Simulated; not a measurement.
# Mg2C: what a guessed cell relaxes into

The task: take a trial cell of Mg2C to zero force and stress.

Program: an electronic-structure code. Level of theory: DFT PBE, scalar-relativistic, plane waves, PAW. These are calculated values, not measurements.

## Step 1: The starting structure

The structure is tetragonal, space group I4/mmm (No. 139). The conventional cell has a = 2.902 Å, b = 2.902 Å, c = 11.650 Å, α = 90.00°, β = 90.00°, γ = 90.00°. Mg (site symmetry 4mm) has 8 Mg at 2.75 to 2.90 Å and 4 C at 2.86 Å as nearest neighbours. Around C (site symmetry 4/mmm) lie 8 Mg at 2.86 Å and 4 C at 2.90 Å.

Structure file:

```
Mg C
1.0
    -1.45103    1.45103    5.82510
     1.45103   -1.45103    5.82510
     1.45103    1.45103   -5.82510
Mg C
2 1
Direct
  0.32849 0.32849 0.00000
  0.67151 0.67151 0.00000
  0.00000 0.00000 0.00000
```

The cell is invented: species swapped into a database cell of Ti2Ag (I4/mmm, No. 139), with Mg on the Ti sites and C on the Ag sites. Lengths come from tabulated atomic sizes and are only a guess.

## Step 2: Probe: one point on a coarse mesh

input.yaml

```yaml
crystal:
  lattice:
    - [-1.45102914, 1.45102914, 5.8251049]
    - [1.45102914, -1.45102914, 5.8251049]
    - [1.45102914, 1.45102914, -5.8251049]
  atoms:
    - { symbol: Mg, position: [0.32848939, 0.32848939, 0.0] }
    - { symbol: Mg, position: [0.67151061, 0.67151061, 0.0] }
    - { symbol: C, position: [0.0, 0.0, 0.0] }
basis:
  ecutwfc: 420
kpoints:
  mp_grid: { grid: [8, 8, 8] }
hamiltonian:
  xc: pbe
scf:
  occupations: { method: gaussian, width: 0.1 }
  lower_state_search: "off"
output:
  forces: true
  stress: true
  eigenvalues: true
```

Launch:

```
> dft run input.yaml --threads 1 --pin off --max-ram 2560MiB --backend cpu --events-out ev --progress --plain --runs-dir out
```

The log of the run (excerpt; [...] marks lines left out):

```text
Warning: RAYON_NUM_THREADS=1 ignored (pool sized by the plan → 1); use --threads N
[...]
Pseudopotentials: kind: paw
Pseudopotential: Mg, paw, valence charge 10, recommended cutoff 420 eV (normal), Mg.paw
Pseudopotential: C, paw, valence charge 4, recommended cutoff 420 eV (normal), C.paw
Functional definition: PBE
[...]
Crystal: 3 atoms, lattice volume = 49.059 Å³
Basis set: ecut = 420 eV, 959 PW (Γ), FFT grids on a1+a3, a2+a3, a3, exchange–correlation on 40×40×90 points (8 copies of the dense FFT grid, shifted against one another)
Bands: 16, of which v1, the nominal top of the filled ones, is band 12 counted from 1 (11 counted from 0)
Symmetry: 16 space group operations
[...]
SCF converged after 7 iterations
Free energy (F): -4093.913993 eV
[...]
E sigma→0 (E₀):  -4093.911091 eV
Entropy (-TS):   -0.005804 eV (-1.935 meV/atom)
Fermi energy:    6.423213 eV
[...]
--- Forces (eV/Å), atoms counted from 1 ---
  atom   1  Mg     0.00000000     0.00000000     3.68641218
  atom   2  Mg    -0.00000000     0.00000000    -3.68641218
  atom   3  C      0.00000000     0.00000000     0.00000000
[...]
--- Stress (GPa, compression-positive) ---
        2.423120       0.000000      -0.000000
        0.000000       2.423120       0.000000
       -0.000000      -0.000000      -9.998068
  P = ⅓ Tr σ = -1.7173 GPa (-17.173 kbar)
--- Band table (eV; the first three rows and the last of 59) ---
  k-point 0: bands = ["-69.4798", "-69.4641", "-36.2398", "-36.2294", "-36.2294", "-36.1948", "-36.1948", "-36.1726", "-4.0735", "0.3059", "2.3158", "8.4849", "8.4849", "10.5323", "12.2262", "13.9138"]
[...]
```

Wall time 1.6 s (1 thread of Arm Neoverse V2, shared host); peak memory 0.31 GiB.

Read-out: pressure -1.7 GPa, largest force 3.69 eV/Å, gap on this mesh none (metal). A guess like this is first relaxed loosely on the coarse mesh.

## Step 3: Spin check on a coarse mesh

Changes to input.yaml since step 2:

```diff
@@ -8,3 +8,3 @@
     - { symbol: Mg, position: [0.67151061, 0.67151061, 0.0] }
-    - { symbol: C, position: [0.0, 0.0, 0.0] }
+    - { symbol: C, position: [0.0, 0.0, 0.0], spin: 1.0 }
 basis:
@@ -22 +22,4 @@
   eigenvalues: true
+  populations: true
+magnetization:
+  spin_polarized: true
```

Launch:

```
> dft run input.yaml --threads 1 --pin off --max-ram 2560MiB --backend cpu --events-out ev --progress --plain --runs-dir out
```

The log of the run (excerpt; [...] marks lines left out):

```text
[...]
SCF converged after 19 iterations
Magnetization: -0.0000 μB (12.0000 up, 12.0000 down)
Absolute magnetization: 0.0000 μB (∫|ρ↑−ρ↓|, with the PAW one-centre terms)
Spin contamination: 0.0000 ħ² per cell (⟨S²⟩ above its minimum at these occupations)
[...]
--- Band table (eV; the first three rows and the last of 118) ---
  k-point 0 ↑: bands = ["-69.4797", "-69.4640", "-36.2397", "-36.2293", "-36.2293", "-36.1947", "-36.1947", "-36.1725", "-4.0734", "0.3059", "2.3158", "8.4850", "8.4850", "10.5323", "12.2262", "13.9137", "15.7813"]
[...]
--- Löwdin populations: 3 sites ---
  site symbol       q [e]    m [muB]
     0     Mg      9.0937    -0.0000
     1     Mg      9.0937    -0.0000
     2      C      5.1278    -0.0000
  spilling = 0.028531 (of n_electrons = 24.000000)
```

Run time: 7.8 s. Hardware: 1 thread of Arm Neoverse V2, shared host; peak memory 0.33 GiB.

Site by site:

```
atom  Löwdin electrons
 Mg1              9.09
 Mg2              9.09
  C3              5.13
```

The Löwdin counts miss 0.68 of the 24 electrons, which the atomic orbitals do not span, so they are no charges.

The same cell is solved with trial moments on C. The largest site moment that stays is 0.00 μB and the cell's total 0.00 μB. The workflow keeps spin only above 0.25 μB on a site, so the next run goes without spin.

## Step 4: Rough relaxation on the coarse mesh

Changes to input.yaml since step 3:

```diff
@@ -8,3 +8,3 @@
     - { symbol: Mg, position: [0.67151061, 0.67151061, 0.0] }
-    - { symbol: C, position: [0.0, 0.0, 0.0], spin: 1.0 }
+    - { symbol: C, position: [0.0, 0.0, 0.0] }
 basis:
@@ -22,4 +22,6 @@
   eigenvalues: true
-  populations: true
-magnetization:
-  spin_polarized: true
+relax:
+  adjacent_minimum: "off"
+  f_tol: 0.04
+  max_steps: 70
+  cell: { stress_tol: 0.4 }
```

Launch:

```
> dft run input.yaml --threads 1 --pin off --max-ram 2560MiB --backend cpu --events-out ev --progress --plain --runs-dir out
```

The log of the run:

```text
Warning: RAYON_NUM_THREADS=1 ignored (pool sized by the plan → 1); use --threads N
basis.fft_grid_basis auto: the FFT boxes are laid along the combinations [[1, 0, 1], [0, 1, 1], [0, 0, 1]] of the cell's own vectors, 2.902, 2.902 and 6.176 Å long. The dense box has 20×20×45 points. Along the cell's own vectors, as sized, it would have 45×45×45, 5.06 times as many. Of the 16 symmetry operations that the crystal satisfies within crystal.symmetry.tolerance (time reversal apart; of a slab, those that keep its plane) the dense box along the cell's own vectors carries 16, and the one as laid loses 12 of those. basis.fft_grid_basis: typed keeps the cell's own vectors: state it where this run's energies or levels are differenced outside the engine with another run's, or held beside a run that keeps those vectors.
Engine: dft, aarch64-unknown-linux-gnu
[... 4 set-up lines as earlier in the session ...]
  parameter kappa = 0.804
  parameter beta = 0.06672455060314922
  exchange = pbe_x(kappa = kappa, mu = beta*pi^2/3)
  correlation = pbe_c(beta = beta)
Crystal: 3 atoms, lattice volume = 49.059 Å³
Basis set: ecut = 420 eV, 959 PW (Γ), FFT grids on a1+a3, a2+a3, a3, exchange–correlation on 40×40×90 points (8 copies of the dense FFT grid, shifted against one another)
Bands: 16, of which v1, the nominal top of the filled ones, is band 12 counted from 1 (11 counted from 0)
[... 1 set-up line as earlier in the session ...]
Space group: I4/mmm (ITA 139), of the structure as read, at distance tolerance 3.7e-5 Å
k-points: 59 of 512
Non-local potential: Mg, projectors of the file, l = 0: 3, l = 1: 2, l = 2: 1
Non-local potential: C, projectors of the file, l = 0: 2, l = 1: 2, l = 2: 1
PAW form: soft (Blöchl's): semilocal exchange-correlation on the pseudo side does not see the compensation charge
PAW one-centre angular grid: Mg, 110 points (default); XC on 64 Gauss nodes
PAW one-centre angular grid: C, 110 points (default); XC on 64 Gauss nodes
Initial density: superposition of atomic densities (neutral atoms: chi_scale 0, normalization atom), corrected by the library's trained network
Initial wavefunctions: pseudopotential atomic-orbital guess
Functional: x = pbe(κ = 0.804, μ = 0.2195149727645171), c = pbe(β = 0.06672455060314922)
SCF iter   1: F=—  HF=-4093.915128 eV  |F-HF|=—  |Δ(HF+E_count)|=         —  Δρ=2.49e-3  dr2=7.89e-3  ethr=1.77e-3  ⟨swp⟩=5.0  Hψ=4485  notcnv=0
preconditioner: auto → Kerker (q_TF=auto, 2.422 Å⁻¹)  [metal: Δε(μ)=0.006 eV  Ē_g=7.205 eV  σ=0.100 eV  W_gap=0.04  n_scr=12 (ndim 8)  ℏωp=15.0 eV  f_vac=0.000  D(μ)=1.05/eV (n_scr^D=2)]
SCF iter   2: F=—  HF=-4093.914296 eV  |F-HF|=—  |Δ(HF+E_count)|=   8.33e-4  Δρ=1.32e-3  dr2=1.67e-3  ethr=3.29e-5  ⟨swp⟩=1.3  Hψ=1473  notcnv=0
SCF iter   3: F=—  HF=-4093.914061 eV  |F-HF|=—  |Δ(HF+E_count)|=   2.35e-4  Δρ=5.81e-4  dr2=5.52e-4  ethr=6.97e-6  ⟨swp⟩=2.4  Hψ=1366  notcnv=0
SCF iter   4: F=—  HF=-4093.913960 eV  |F-HF|=—  |Δ(HF+E_count)|=   1.01e-4  Δρ=1.92e-4  dr2=3.89e-5  ethr=2.30e-6  ⟨swp⟩=1.4  Hψ=972  notcnv=0
SCF iter   5: F=—  HF=-4093.913992 eV  |F-HF|=—  |Δ(HF+E_count)|=   3.28e-5  Δρ=5.32e-5  dr2=1.14e-6  ethr=1.62e-7  ⟨swp⟩=2.0  Hψ=1136  notcnv=0
SCF iter   6: F=—  HF=-4093.913993 eV  |F-HF|=—  |Δ(HF+E_count)|=   1.91e-7  Δρ=1.59e-5  dr2=1.26e-7  ethr=4.76e-9  ⟨swp⟩=2.5  Hψ=1650  notcnv=0
SCF iter   7: F=-4093.913993 eV  HF=-4093.913993 eV  |F-HF|=3.01e-8  |Δ(HF+E_count)|=   1.55e-8  Δρ=5.45e-6  dr2=3.77e-8  ethr=4.17e-10  ⟨swp⟩=4.8  Hψ=3120  notcnv=0
SCF 1 converged in 7 iterations: F = -4093.913993 eV  dr2 = 3.77e-8
relax step   1: F+E_penalty+E_count = -4093.91399255 eV  Δ(F+E_penalty+E_count) = +0.000e0 eV  max|allowed force component| = 3.686e0 eV/Å  Δτ_max = 0.0000 Å  P = -1.717 GPa  Ω = 49.059 Å³  (7 SCF iters, dr2 threshold 1.00e-7 eV, accepted)
Crystal: 3 atoms, lattice volume = 47.771 Å³
Basis set: ecut = 420 eV, 911 PW (Γ), FFT grids on a1+a3, a2+a3, a3, exchange–correlation on 40×40×90 points (8 copies of the dense FFT grid, shifted against one another)
Initial density: handed on by an earlier stage of this run
Initial wavefunctions: those handed on with the density
iter 1 solved again at ethr=2.98e-3 eV; its pass at ethr=3.10e-3 eV (dr2=7.16e-1 eV) is discarded
SCF iter   1: F=—  HF=-4095.298432 eV  |F-HF|=—  |Δ(HF+E_count)|=         —  Δρ=2.18e-2  dr2=7.15e-1  ethr=2.98e-3  ⟨swp⟩=1.0  Hψ=5930  notcnv=0
preconditioner: auto → Kerker (q_TF=auto, 2.433 Å⁻¹)  [metal: Δε(μ)=0.119 eV  Ē_g=7.789 eV  σ=0.100 eV  W_gap=0.47  n_scr=12 (ndim 8)  ℏωp=15.2 eV  f_vac=0.000  D(μ)=0.86/eV (n_scr^D=2)]
SCF iter   2: F=—  HF=-4095.200854 eV  |F-HF|=—  |Δ(HF+E_count)|=   9.76e-2  Δρ=7.38e-3  dr2=1.05e-1  ethr=2.98e-3  ⟨swp⟩=2.1  Hψ=1257  notcnv=0
preconditioner: auto → none  [insulator: Δε(μ)=0.146 eV  Ē_g=7.687 eV  σ=0.100 eV  W_gap=0.69  n_scr=12 (ndim 8)  ℏωp=15.2 eV  f_vac=0.000  D(μ)=0.62/eV (n_scr^D=2)  ε∞_Penn≈4.9]
SCF iter   3: F=—  HF=-4095.182220 eV  |F-HF|=—  |Δ(HF+E_count)|=   1.86e-2  Δρ=3.05e-3  dr2=1.33e-2  ethr=4.38e-4  ⟨swp⟩=2.0  Hψ=1485  notcnv=0  defer=5
SCF iter   4: F=—  HF=-4095.180405 eV  |F-HF|=—  |Δ(HF+E_count)|=   1.82e-3  Δρ=9.29e-4  dr2=4.20e-4  ethr=5.54e-5  ⟨swp⟩=1.2  Hψ=1113  notcnv=0  defer=5
SCF iter   5: F=—  HF=-4095.180498 eV  |F-HF|=—  |Δ(HF+E_count)|=   9.34e-5  Δρ=1.67e-4  dr2=1.44e-5  ethr=1.75e-6  ⟨swp⟩=1.7  Hψ=1003  notcnv=0  defer=5
SCF iter   6: F=—  HF=-4095.180467 eV  |F-HF|=—  |Δ(HF+E_count)|=   3.14e-5  Δρ=2.31e-5  dr2=3.64e-7  ethr=6.00e-8  ⟨swp⟩=2.6  Hψ=1605  notcnv=0  defer=5
SCF iter   7: F=-4095.180467 eV  HF=-4095.180467 eV  |F-HF|=3.48e-9  |Δ(HF+E_count)|=   4.16e-8  Δρ=6.26e-6  dr2=1.09e-8  ethr=1.25e-9  ⟨swp⟩=5.7  Hψ=4196  notcnv=0
SCF 2 converged in 7 iterations: F = -4095.180467 eV  dr2 = 1.09e-8
relax step   2: F+E_penalty+E_count = -4095.18046681 eV  Δ(F+E_penalty+E_count) = -1.266e0 eV  max|allowed force component| = 2.466e0 eV/Å  Δτ_max = 0.1949 Å  P = -5.864 GPa  Ω = 47.771 Å³  energy of the carried Pulay correction = +8.045e-4 eV  (7 SCF iters, dr2 threshold 3.00e-7 eV, accepted)
Crystal: 3 atoms, lattice volume = 44.576 Å³
Basis set: ecut = 420 eV, 879 PW (Γ), FFT grids on a1+a3, a2+a3, a3, exchange–correlation on 40×40×90 points (8 copies of the dense FFT grid, shifted against one another)
SCF iter   1: F=—  HF=-4096.140654 eV  |F-HF|=—  |Δ(HF+E_count)|=         —  Δρ=2.57e-2  dr2=8.93e-1  ethr=3.10e-3  ⟨swp⟩=4.7  Hψ=4407  notcnv=0
preconditioner: auto → Kerker (q_TF=auto, 2.461 Å⁻¹)  [metal: Δε(μ)=0.071 eV  Ē_g=8.508 eV  σ=0.100 eV  W_gap=0.38  n_scr=12 (ndim 8)  ℏωp=15.7 eV  f_vac=0.000  D(μ)=2.08/eV (n_scr^D=20)]
SCF iter   2: F=—  HF=-4096.022313 eV  |F-HF|=—  |Δ(HF+E_count)|=   1.18e-1  Δρ=7.28e-3  dr2=8.28e-2  ethr=3.10e-3  ⟨swp⟩=1.8  Hψ=1568  notcnv=0
SCF iter   3: F=—  HF=-4096.011496 eV  |F-HF|=—  |Δ(HF+E_count)|=   1.08e-2  Δρ=3.60e-3  dr2=9.70e-3  ethr=3.45e-4  ⟨swp⟩=1.8  Hψ=1019  notcnv=0  defer=4
SCF iter   4: F=—  HF=-4096.009209 eV  |F-HF|=—  |Δ(HF+E_count)|=   2.29e-3  Δρ=5.46e-4  dr2=4.80e-4  ethr=4.04e-5  ⟨swp⟩=2.0  Hψ=1149  notcnv=0  defer=4
SCF iter   5: F=—  HF=-4096.009146 eV  |F-HF|=—  |Δ(HF+E_count)|=   6.38e-5  Δρ=1.89e-4  dr2=1.90e-5  ethr=2.00e-6  ⟨swp⟩=1.9  Hψ=997  notcnv=0  defer=4
SCF iter   6: F=—  HF=-4096.009146 eV  |F-HF|=—  |Δ(HF+E_count)|=   1.08e-7  Δρ=3.73e-5  dr2=9.20e-7  ethr=7.90e-8  ⟨swp⟩=2.2  Hψ=1535  notcnv=0  defer=4
SCF iter   7: F=-4096.009146 eV  HF=-4096.009146 eV  |F-HF|=6.95e-8  |Δ(HF+E_count)|=   4.26e-8  Δρ=1.12e-5  dr2=9.56e-8  ethr=1.25e-9  ⟨swp⟩=5.6  Hψ=3853  notcnv=0
SCF 3 converged in 7 iterations: F = -4096.009146 eV  dr2 = 9.56e-8
relax step   3: F+E_penalty+E_count = -4096.00914554 eV  Δ(F+E_penalty+E_count) = -8.287e-1 eV  max|allowed force component| = 1.191e0 eV/Å  Δτ_max = 0.1949 Å  P = -3.446 GPa  Ω = 44.576 Å³  energy of the carried Pulay correction = +2.895e-3 eV  (7 SCF iters, dr2 threshold 3.00e-7 eV, accepted)
[... 12 lines left out ...]
relax step   4: F+E_penalty+E_count = -4096.19321067 eV  Δ(F+E_penalty+E_count) = -1.841e-1 eV  max|allowed force component| = 2.019e-1 eV/Å  Δτ_max = 0.1837 Å  P = +4.196 GPa  Ω = 41.912 Å³  energy of the carried Pulay correction = +4.751e-3 eV  (8 SCF iters, dr2 threshold 3.00e-7 eV, accepted)
[... 12 lines left out ...]
relax step   5: F+E_penalty+E_count = -4096.21566605 eV  Δ(F+E_penalty+E_count) = -2.246e-2 eV  max|allowed force component| = 9.772e-2 eV/Å  Δτ_max = 0.0185 Å  P = +0.171 GPa  Ω = 43.799 Å³  energy of the carried Pulay correction = +3.425e-3 eV  (7 SCF iters, dr2 threshold 3.00e-7 eV, accepted)
[... 11 lines left out ...]
relax step   6: F+E_penalty+E_count = -4096.22014439 eV  Δ(F+E_penalty+E_count) = -4.478e-3 eV  max|allowed force component| = 6.159e-2 eV/Å  Δτ_max = 0.0037 Å  P = +0.313 GPa  Ω = 43.771 Å³  energy of the carried Pulay correction = +3.445e-3 eV  (6 SCF iters, dr2 threshold 3.00e-7 eV, accepted)
[... 11 lines left out ...]
relax step   7: F+E_penalty+E_count = -4096.22178504 eV  Δ(F+E_penalty+E_count) = -1.641e-3 eV  max|allowed force component| = 2.114e-2 eV/Å  Δτ_max = 0.0080 Å  P = +0.005 GPa  Ω = 44.041 Å³  energy of the carried Pulay correction = +3.259e-3 eV  (6 SCF iters, dr2 threshold 3.00e-7 eV, accepted)
[... 10 lines left out ...]
relax step   8: F+E_penalty+E_count = -4096.22211269 eV  Δ(F+E_penalty+E_count) = -3.277e-4 eV  max|allowed force component| = 1.466e-2 eV/Å  Δτ_max = 0.0002 Å  P = +0.006 GPa  Ω = 44.055 Å³  energy of the carried Pulay correction = +3.250e-3 eV  (6 SCF iters, dr2 threshold 3.00e-7 eV, accepted)
Basis set: ecut = 420 eV, 879 PW (Γ), FFT grids on a1+a3, a2+a3, a3, exchange–correlation on 40×40×80 points (8 copies of the dense FFT grid, shifted against one another)
Initial wavefunctions: pseudopotential atomic-orbital guess (no wavefunctions were taken with the density)
iter 1 solved again at ethr=1.42e-7 eV; its pass at ethr=3.10e-3 eV (dr2=3.42e-5 eV) is discarded
SCF iter   1: F=—  HF=-4096.219990 eV  |F-HF|=—  |Δ(HF+E_count)|=         —  Δρ=2.05e-4  dr2=3.83e-6  ethr=1.42e-7  ⟨swp⟩=3.0  Hψ=6628  notcnv=0
preconditioner: auto → Kerker (q_TF=auto, 2.466 Å⁻¹)  [metal: Δε(μ)=0.036 eV  Ē_g=8.618 eV  σ=0.100 eV  W_gap=0.20  n_scr=12 (ndim 8)  ℏωp=15.8 eV  f_vac=0.000  D(μ)=1.80/eV (n_scr^D=12)]
SCF iter   2: F=—  HF=-4096.220045 eV  |F-HF|=—  |Δ(HF+E_count)|=   5.44e-5  Δρ=1.05e-4  dr2=6.76e-7  ethr=1.59e-8  ⟨swp⟩=2.0  Hψ=1168  notcnv=0
SCF iter   3: F=—  HF=-4096.220046 eV  |F-HF|=—  |Δ(HF+E_count)|=   1.25e-6  Δρ=3.89e-5  dr2=1.02e-7  ethr=2.82e-9  ⟨swp⟩=2.0  Hψ=1172  notcnv=0
SCF iter   4: F=-4096.220046 eV  HF=-4096.220046 eV  |F-HF|=7.73e-11  |Δ(HF+E_count)|=   4.29e-7  Δρ=1.09e-6  dr2=3.02e-10  ethr=8.00e-12  ⟨swp⟩=3.2  Hψ=3921  notcnv=0
SCF 9 converged in 4 iterations: F = -4096.220046 eV  dr2 = 3.02e-10
relax step   9: F+E_penalty+E_count = -4096.22004647 eV  Δ(F+E_penalty+E_count) = +2.066e-3 eV  max|allowed force component| = 1.467e-2 eV/Å  Δτ_max = 0.0000 Å  P = -0.050 GPa  Ω = 44.055 Å³  stress off target by 3.37e-1 GPa  SCF on the basis re-selected at this cell (its energy is not comparable with the rows above)  (4 SCF iters)
basis re-selected at this cell: Δ(F+E_penalty+E_count) = +2.066e-3 eV, ΔP = -0.057 GPa vs the last step (what re-selecting the basis moved, of the pressure what is left beyond the Pulay correction that the steps carried, after the strain that the cell walked since its last selection, with what the two solves' SCF thresholds leave and, on support functions, any second-order correction that the steps lacked; it is no measure of the basis error at this ecutwfc). The dense FFT grid was sized anew with the basis: this SCF ran on 20×20×40 points, the steps before it on 20×20×45, so part of this shift can come from that change (see relax.cell in the input reference). This SCF's stress stands 3.37e-1 GPa from its target on what of the cell is left free (relax.cell.stress_tol is 4.00e-1 GPa) and its largest allowed force component is 1.47e-2 eV/Å (relax.f_tol is 4.00e-2 eV/Å): within both
SCF converged after 4 iterations
Free energy (F): -4096.220046 eV
Harris-Foulkes:  -4096.220046 eV  (|F-HF|=7.73e-11)
Internal energy: -4096.211051 eV  (E = F + TS)
E sigma→0 (E₀):  -4096.215549 eV
Entropy (-TS):   -0.008995 eV (-2.998 meV/atom)
Fermi energy:    7.617928 eV
--- Per-component energies (eV) ---
  E_band       = -665.830121
  E_kinetic    = 234.713949
  E_local      = -3197.179643  (includes V_loc(G=0)·N_el)
  E_nonlocal   = 218.063968
  E_hartree    = 1135.966253
  E_xc         = -105.272094
  E_vxc        = -133.371861  (∫ρ·V_xc dr)
  E_paw        = -682.280806  (= ΣΔE_a)
  E_vpaw       = -59.989692  (= ΣTr[D̂ρ^β])
  E_aug_tail   = -0.000006  (compensation charges beyond the density's cutoff)
  E_ewald      = -1700.222672
  E_smearing   = -0.008995  (= −TS)
  E_closure    = -0.000000  (closes the sum)
  Σ components = -4096.220046   (vs F -4096.220046, Δ=0.00e0)
--- Forces (eV/Å), atoms counted from 1 ---
  atom   1  Mg     0.00000000    -0.00000000     0.01466512
  atom   2  Mg     0.00000000    -0.00000000    -0.01466512
  atom   3  C      0.00000000     0.00000000     0.00000000
  max |Σ_I F_I| component: 2.08e-17 eV/Å
--- Stress (GPa, compression-positive) ---
        0.092983       0.000000       0.000000
        0.000000       0.092983       0.000000
        0.000000       0.000000      -0.337134
  P = ⅓ Tr σ = -0.0504 GPa (-0.504 kbar)
--- Band table (eV; the first three rows and the last of 59) ---
  k-point 0: bands = ["-68.0749", "-68.0683", "-34.8693", "-34.8000", "-34.7956", "-34.7956", "-34.7915", "-34.7915", "-4.3878", "3.0109", "3.3048", "8.6771", "8.6771", "13.5878", "14.4956", "16.1597"]
  k-point 1: bands = ["-68.0735", "-68.0671", "-34.8665", "-34.8041", "-34.8029", "-34.8004", "-34.7988", "-34.7977", "-3.9545", "3.4689", "3.8039", "7.5681", "7.5936", "13.5027", "14.5114", "15.8414"]
  k-point 2: bands = ["-68.0701", "-68.0639", "-34.8599", "-34.8237", "-34.8208", "-34.8166", "-34.8164", "-34.7971", "-2.7474", "4.6917", "5.0057", "5.8346", "6.2029", "11.9930", "12.8329", "15.0143"]
  k-point 58: bands = ["-68.0742", "-68.0691", "-34.8596", "-34.8098", "-34.7972", "-34.7972", "-34.7898", "-34.7898", "-4.2731", "1.0610", "7.1472", "8.6696", "8.6696", "9.6533", "14.5524", "15.4405"]
--- Relaxed structure (8 steps of the walk, 8 accepted, 1 SCFs on fresh bases) ---
  F+E_penalty+E_count = -4096.22004647 eV   max|allowed force component| = 1.467e-2 eV/Å   (the final SCF, on the basis selected at the relaxed cell)
  cell:  # Å, volume = 44.0546 Å³
    - [-1.4278189264419865, 1.4278189264419865, 5.4023777990240385]
    - [1.4278189264419865, -1.4278189264419865, 5.4023777990240385]
    - [1.4278189264419865, 1.4278189264419865, -5.4023777990240385]
  atoms:
    - { symbol: Mg, position: [0.37710654327381504, 0.37710654327381504, -1.1656900844523301e-35] }
    - { symbol: Mg, position: [0.6228934567261852, 0.6228934567261852, -9.905293269681572e-36] }
    - { symbol: C, position: [-3.846599380216098e-18, -3.846599380216098e-18, 2.868872314798584e-35] }
```

It took 17 s on 1 thread of Arm Neoverse V2, shared host; peak memory 0.32 GiB.

Step by step:

| step | E - E(step 1) (eV/cell) | largest force component (eV/Å) | pressure (GPa) | volume (Å³) |
| --- | --- | --- | --- | --- |
| 1 | 0.0000 | 3.6864 | -1.72 | 49.06 |
| 2 | -1.2665 | 2.4661 | -5.86 | 47.77 |
| 3 | -2.0952 | 1.1905 | -3.45 | 44.58 |
| 4 | -2.2792 | 0.2019 | 4.20 | 41.91 |
| 5 | -2.3017 | 0.0977 | 0.17 | 43.80 |
| 6 | -2.3062 | 0.0616 | 0.31 | 43.77 |
| 7 | -2.3078 | 0.0211 | 0.01 | 44.04 |
| 8 | -2.3081 | 0.0147 | 0.01 | 44.05 |
| 9 | -2.3061 | 0.0147 | -0.05 | 44.05 |

Step 1 is the start. Step 9 repeats the geometry before it on a plane-wave basis chosen anew for that cell, so its energy need not be comparable with the rows above.

Lengths and angles in the start's conventional setting:

|  | before | after | change |
| --- | --- | --- | --- |
| a (Å) | 2.902 | 2.856 | -1.6 % |
| b (Å) | 2.902 | 2.856 | -1.6 % |
| c (Å) | 11.650 | 10.805 | -7.3 % |
| volume (Å³/atom) | 16.35 | 14.68 | -10.2 % |
| shortest distance (Å) | 2.749 | 2.417 | -12.1 % |
| space group (0.01 Å) | I4/mmm | I4/mmm | same |

Forces and stress were held to the start's 16 operations: a distortion of lower symmetry was not tested.

(Part 1 of 2 ends here.)
